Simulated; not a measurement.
**F₃GaH₂O: a spread of methods and bases**

How do the results and run time of F₃GaH₂O respond when the settings are drawn wide?

Method: the settings change from run to run; program: unnamed code, Gaussian basis.

## 1. The geometry

The geometry comes from an earlier relaxation with PBE0-D4 in a triple-zeta def2 set; it is a stationary point, not always the lowest conformer.

SMILES `[OH2+][Ga-]([F])([F])[F]`, 7 atoms, charge 0, spin multiplicity 1.

Atoms are counted from 1 here; the program's logs count them from 0.

Bond lengths: O1–Ga2 2.043 Å, O1–H6 0.966 Å, O1–H7 0.966 Å, Ga2–F3 1.753 Å, Ga2–F4 1.738 Å, Ga2–F5 1.753 Å. Angles: Ga2–O1–H6 108.7°, Ga2–O1–H7 108.6°, H6–O1–H7 107.8°, O1–Ga2–F3 93.7°, O1–Ga2–F4 106.5°, O1–Ga2–F5 93.7°, F3–Ga2–F4 118.2°, F3–Ga2–F5 118.0°, F4–Ga2–F5 118.2°.

## 2. r2SCANh/def2-SVPD

Set apart from the defaults: D3(BJ) dispersion.

The input, in.yaml:

```yaml
crystal:
  periodic: [false, false, false]
  atoms:
    - {symbol: O, position_ang: [-0.917142, 0.631427, 0.382072]}
    - {symbol: Ga, position_ang: [0.496060, -0.591956, -0.441710]}
    - {symbol: F, position_ang: [0.952924, -1.289512, 1.100068]}
    - {symbol: F, position_ang: [-0.333994, -1.602763, -1.586139]}
    - {symbol: F, position_ang: [1.453454, 0.741424, -1.056461]}
    - {symbol: H, position_ang: [-0.925591, 0.494024, 1.338273]}
    - {symbol: H, position_ang: [-0.664410, 1.549355, 0.218297]}
basis:
  gaussian: {orbitals: def2-SVPD}
hamiltonian: {xc: {name: r2SCANh}, dispersion: d3bj}
```

Launch:

```
dft run in.yaml --threads 4 --pin off --events-out ev --progress --plain --max-ram 10444MiB
```

What it wrote:

```text
Warning: the engine holds no damping parameters fitted to this dispersion correction and functional, so the run takes those fitted to r2scanh beside the three-body term, which d3bj leaves out (hamiltonian.dispersion, under Limitations)
Functional definition: r2SCANh
  name "r2SCANh"
  cite "Bursch, Neugebauer, Ehlert & Grimme, J. Chem. Phys. 156, 134105 (2022) doi:10.1063/5.0086040"
  cite "Furness, Kaplan, Ning, Perdew & Sun, J. Phys. Chem. Lett. 11, 8208 (2020) doi:10.1021/acs.jpclett.0c02405"
  cite "Furness, Kaplan, Ning, Perdew & Sun, J. Phys. Chem. Lett. 11, 9248 (2020) doi:10.1021/acs.jpclett.0c03077"
  parent r2scan
  parameter a = 0.1
  parameter k0 = 0.174
  parameter k1 = 0.065
  parameter a1 = 4.9479
  exchange = (1 - a)*r2scan_x(k0 = k0, k1 = k1, a1 = a1) + a*exact_x
  correlation = r2scan_c
1286 factors; their error is unknown
mean field evaluation 1: about -62584.1409 eV, gradient 7.7e1 eV
mean field evaluation 2: about -62566.1007 eV, gradient 1.3e2 eV
mean field evaluation 4: about -62593.1567 eV, gradient 4.8e0 eV
mean field evaluation 8: about -62593.1998 eV, gradient 4.4e-2 eV
mean field evaluation 16: about -62593.2758 eV, gradient 4.4e-5 eV
mean field -62593.27579880 eV, -2300.2604583598 hartree, gradient 4.4e-5 eV, S^2 0.000000; 0 other end points of the search recorded, 0 dependent functions left out
reference -62593.27581530 eV, -2300.2604589660 hartree; 34, 34 occupied and 112, 112 virtual orbitals, 1286 factors
Total energy: -62593.30206197 eV, -2300.2614235134 hartree
```

It took 3.1 s on 4 threads of Arm Neoverse V2, shared host.

## 3. SPW92/6-31G*

Options: atoms shaken by 0.08 Å, the search for lower states set to light.

The input, in.yaml:

```yaml
crystal:
  periodic: [false, false, false]
  atoms:
    - {symbol: O, position_ang: [-0.948057, 0.620629, 0.430682]}
    - {symbol: Ga, position_ang: [0.639982, -0.635990, -0.521380]}
    - {symbol: F, position_ang: [0.944654, -1.370395, 1.092711]}
    - {symbol: F, position_ang: [-0.384375, -1.617577, -1.530418]}
    - {symbol: F, position_ang: [1.523007, 0.691655, -1.118546]}
    - {symbol: H, position_ang: [-0.927839, 0.533029, 1.335795]}
    - {symbol: H, position_ang: [-0.573868, 1.454785, 0.201570]}
basis:
  gaussian: {orbitals: "6-31G*"}
hamiltonian: {xc: {name: SPW92}}
scf: {lower_state_search: light}
```

The command is unchanged.

What it wrote:

```text
Functional definition: SPW92
  name "SPW92"
  cite "Dirac, Proc. Camb. Phil. Soc. 26, 376 (1930) doi:10.1017/S0305004100016108"
  cite "Slater, Phys. Rev. 81, 385 (1951) doi:10.1103/PhysRev.81.385"
  cite "Perdew & Wang, Phys. Rev. B 45, 13244 (1992) doi:10.1103/PhysRevB.45.13244"
  exchange = slater_x
  correlation = pw_c
1003 factors; their error is unknown
mean field evaluation 1: about -62445.9828 eV, gradient 7.7e1 eV
mean field evaluation 2: about -62413.5615 eV, gradient 1.7e2 eV
mean field evaluation 4: about -62454.6296 eV, gradient 9.3e0 eV
mean field evaluation 8: about -62454.7646 eV, gradient 1.1e-1 eV
mean field evaluation 16: about -62454.7296 eV, gradient 4.6e-6 eV
mean field -62454.72957588 eV, -2295.1689785773 hartree, gradient 4.8e-6 eV, S^2 0.000000; 0 other end points of the search recorded, 0 dependent functions left out
reference -62454.72962806 eV, -2295.1689804950 hartree; 34, 34 occupied and 65, 65 virtual orbitals, 1003 factors
Total energy: -62454.72962806 eV, -2295.1689804950 hartree
```

Run time: 0.5 s. Hardware: 4 threads of Arm Neoverse V2, shared host.

## 4. PBE0/x2c-TZVPPall

This run has charge +1, multiplicity 2, finite nuclei.

The input, in.yaml:

```yaml
crystal:
  periodic: [false, false, false]
  atoms:
    - {symbol: O, position_ang: [-0.917142, 0.631427, 0.382072]}
    - {symbol: Ga, position_ang: [0.496060, -0.591956, -0.441710]}
    - {symbol: F, position_ang: [0.952924, -1.289512, 1.100068]}
    - {symbol: F, position_ang: [-0.333994, -1.602763, -1.586139]}
    - {symbol: F, position_ang: [1.453454, 0.741424, -1.056461]}
    - {symbol: H, position_ang: [-0.925591, 0.494024, 1.338273]}
    - {symbol: H, position_ang: [-0.664410, 1.549355, 0.218297]}
basis:
  gaussian: {orbitals: x2c-TZVPPall, nuclear_model: gaussian}
total_charge: 1
magnetization: {spin_polarized: true, initial_magnetization: 1}
hamiltonian: {xc: {name: PBE0}}
```

Same command.

What it wrote:

```text
Functional definition: PBE0
  name "PBE0"
  cite "Adamo & Barone, J. Chem. Phys. 110, 6158 (1999) doi:10.1063/1.478522"
  cite "Perdew, Burke & Ernzerhof, Phys. Rev. Lett. 77, 3865 (1996) doi:10.1103/PhysRevLett.77.3865"
  parent pbe
  parameter a = 0.25
  parameter kappa = 0.804
  parameter beta = 0.06672455060314922
  exchange = (1 - a)*pbe_x(kappa = kappa, mu = beta*pi^2/3) + a*exact_x
  correlation = pbe_c(beta = beta)
1142 factors; their error is unknown
mean field evaluation 1: about -63098.6373 eV, gradient 7.0e1 eV
mean field evaluation 2: about -63057.5872 eV, gradient 1.3e2 eV
mean field evaluation 4: about -63107.2555 eV, gradient 3.6e1 eV
mean field evaluation 8: about -63112.2189 eV, gradient 8.7e0 eV
mean field evaluation 16: about -63112.5645 eV, gradient 2.1e-1 eV
mean field evaluation 32: about -63112.8066 eV, gradient 2.8e-5 eV
mean field evaluation 64: about -63112.7054 eV, gradient 5.0e0 eV
mean field evaluation 96: about -63112.7510 eV, gradient 8.1e-1 eV
mean field -63112.80660818 eV, -2319.3528634537 hartree, gradient 2.0e-6 eV, S^2 0.757763; 12 other end points of the search recorded, 0 dependent functions left out
reference -63112.80663085 eV, -2319.3528642868 hartree; 34, 33 occupied and 166, 167 virtual orbitals, 1142 factors
Total energy: -63112.80663085 eV, -2319.3528642868 hartree
Relativity: scalar
```

Run time: 41 s. Hardware: 4 threads of Arm Neoverse V2, shared host; peak memory 0.95 GiB.

⟨S²⟩ 0.758.

## 5. r2SCAN0/pcseg-2

This run has charge -1, multiplicity 2, D4 dispersion, relativity set to none.

Edit in.yaml of step 4 so:

```diff
@@ -11,5 +11,5 @@
 basis:
-  gaussian: {orbitals: x2c-TZVPPall, nuclear_model: gaussian}
-total_charge: 1
+  gaussian: {orbitals: pcseg-2}
+total_charge: -1
 magnetization: {spin_polarized: true, initial_magnetization: 1}
-hamiltonian: {xc: {name: PBE0}}
+hamiltonian: {xc: {name: r2SCAN0}, dispersion: d4, pseudopotentials: {relativity: none}}
```

Launched as before.

What it wrote:

```text
Functional definition: r2SCAN0
  name "r2SCAN0"
  cite "Bursch, Neugebauer, Ehlert & Grimme, J. Chem. Phys. 156, 134105 (2022) doi:10.1063/5.0086040"
  cite "Furness, Kaplan, Ning, Perdew & Sun, J. Phys. Chem. Lett. 11, 8208 (2020) doi:10.1021/acs.jpclett.0c02405"
  cite "Furness, Kaplan, Ning, Perdew & Sun, J. Phys. Chem. Lett. 11, 9248 (2020) doi:10.1021/acs.jpclett.0c03077"
  parent r2scan
  parameter a = 0.25
  parameter k0 = 0.174
  parameter k1 = 0.065
  parameter a1 = 4.9479
  exchange = (1 - a)*r2scan_x(k0 = k0, k1 = k1, a1 = a1) + a*exact_x
  correlation = r2scan_c
1127 factors; their error is unknown
mean field evaluation 1: about -62608.2113 eV, gradient 2.8e1 eV
mean field evaluation 2: about -62606.2447 eV, gradient 3.9e1 eV
mean field evaluation 4: about -62610.5959 eV, gradient 7.8e-1 eV
mean field evaluation 8: about -62610.6034 eV, gradient 5.6e-2 eV
mean field evaluation 16: about -62610.9105 eV, gradient 4.3e-4 eV
mean field -62610.91049307 eV, -2300.9085214208 hartree, gradient 2.5e-5 eV, S^2 0.751404; 2 other end points of the search recorded, 0 dependent functions left out
reference -62610.91050988 eV, -2300.9085220385 hartree; 35, 34 occupied and 156, 157 virtual orbitals, 1127 factors
Total energy: -62610.94662871 eV, -2300.9098493813 hartree
```

Run time: 10 s. Hardware: 4 threads of Arm Neoverse V2, shared host; peak memory 0.68 GiB.

⟨S²⟩ 0.751.

## 6. HSE06/def2-TZVP

This run has D3(BJ) dispersion, the search for lower states set to light.

Edit in.yaml of step 5 so:

```diff
@@ -11,5 +11,5 @@
 basis:
-  gaussian: {orbitals: pcseg-2}
-total_charge: -1
-magnetization: {spin_polarized: true, initial_magnetization: 1}
-hamiltonian: {xc: {name: r2SCAN0}, dispersion: d4, pseudopotentials: {relativity: none}}
+  gaussian: {orbitals: def2-TZVP}
+hamiltonian: {xc: {name: HSE06}, dispersion: d3bj}
+scf: {lower_state_search: light}
+output: {forces: true}
```

Same command.

What it wrote:

```text
Functional definition: HSE06
  name "HSE06"
  cite "Heyd, Scuseria & Ernzerhof, J. Chem. Phys. 118, 8207 (2003) doi:10.1063/1.1564060"
  cite "Krukau, Vydrov, Izmaylov & Scuseria, J. Chem. Phys. 125, 224106 (2006) doi:10.1063/1.2404663"
  cite "Heyd & Scuseria, J. Chem. Phys. 120, 7274 (2004) doi:10.1063/1.1668634"
  cite "Ernzerhof & Perdew, J. Chem. Phys. 109, 3313 (1998) doi:10.1063/1.476928"
  cite "Perdew, Burke & Ernzerhof, Phys. Rev. Lett. 77, 3865 (1996) doi:10.1103/PhysRevLett.77.3865"
  parent pbe
  parameter a = 0.25
  parameter omega = 0.11/bohr
  # The whole range is PBE's own exchange, as in plane waves. The composition of these papers is wPBEh.
  exchange = pbe_x - a*pbe_x_sr(omega) + a*exact_x_sr(omega)
  correlation = pbe_c
1120 factors; their error is unknown
78 factors; integrals over basis functions are off by at most 2.8e-7 eV
mean field evaluation 1: about -62591.2133 eV, gradient 7.8e1 eV
mean field evaluation 2: about -62575.2390 eV, gradient 1.3e2 eV
mean field evaluation 4: about -62599.7035 eV, gradient 4.5e0 eV
mean field evaluation 8: about -62599.7336 eV, gradient 4.3e-2 eV
mean field evaluation 16: about -62599.9536 eV, gradient 5.2e-5 eV
mean field -62599.95361075 eV, -2300.5058634226 hartree, gradient 5.2e-5 eV, S^2 0.000000; 0 other end points of the search recorded, 0 dependent functions left out
the calculation of the forces begins
reference -62599.95364462 eV, -2300.5058646673 hartree; 34, 34 occupied and 150, 150 virtual orbitals, 1120 factors
Total energy: -62600.01635072 eV, -2300.5081690738 hartree
Atom 0 at    -0.917142     0.631427     0.382072 Å, force    -0.014744     0.002408    -0.001407 eV/Å
Atom 1 at     0.496060    -0.591956    -0.441710 Å, force     0.004808    -0.004490    -0.003099 eV/Å
Atom 2 at     0.952924    -1.289512     1.100068 Å, force     0.004087    -0.005709     0.010580 eV/Å
Atom 3 at    -0.333994    -1.602763    -1.586139 Å, force    -0.005261    -0.007525    -0.008413 eV/Å
Atom 4 at     1.453454     0.741424    -1.056461 Å, force     0.007624     0.008738    -0.004848 eV/Å
Atom 5 at    -0.925591     0.494024     1.338273 Å, force     0.001103     0.000274     0.006879 eV/Å
Atom 6 at    -0.664410     1.549355     0.218297 Å, force     0.002383     0.006304     0.000309 eV/Å
Dipole moment:    -0.491511     0.713259     0.557751 e Å
```

Wall time 2.7 s (4 threads of Arm Neoverse V2, shared host); peak memory 0.44 GiB.

Largest force 0.015 eV/Å, dipole 4.95 D.

(Part 1 of 2 ends here.)
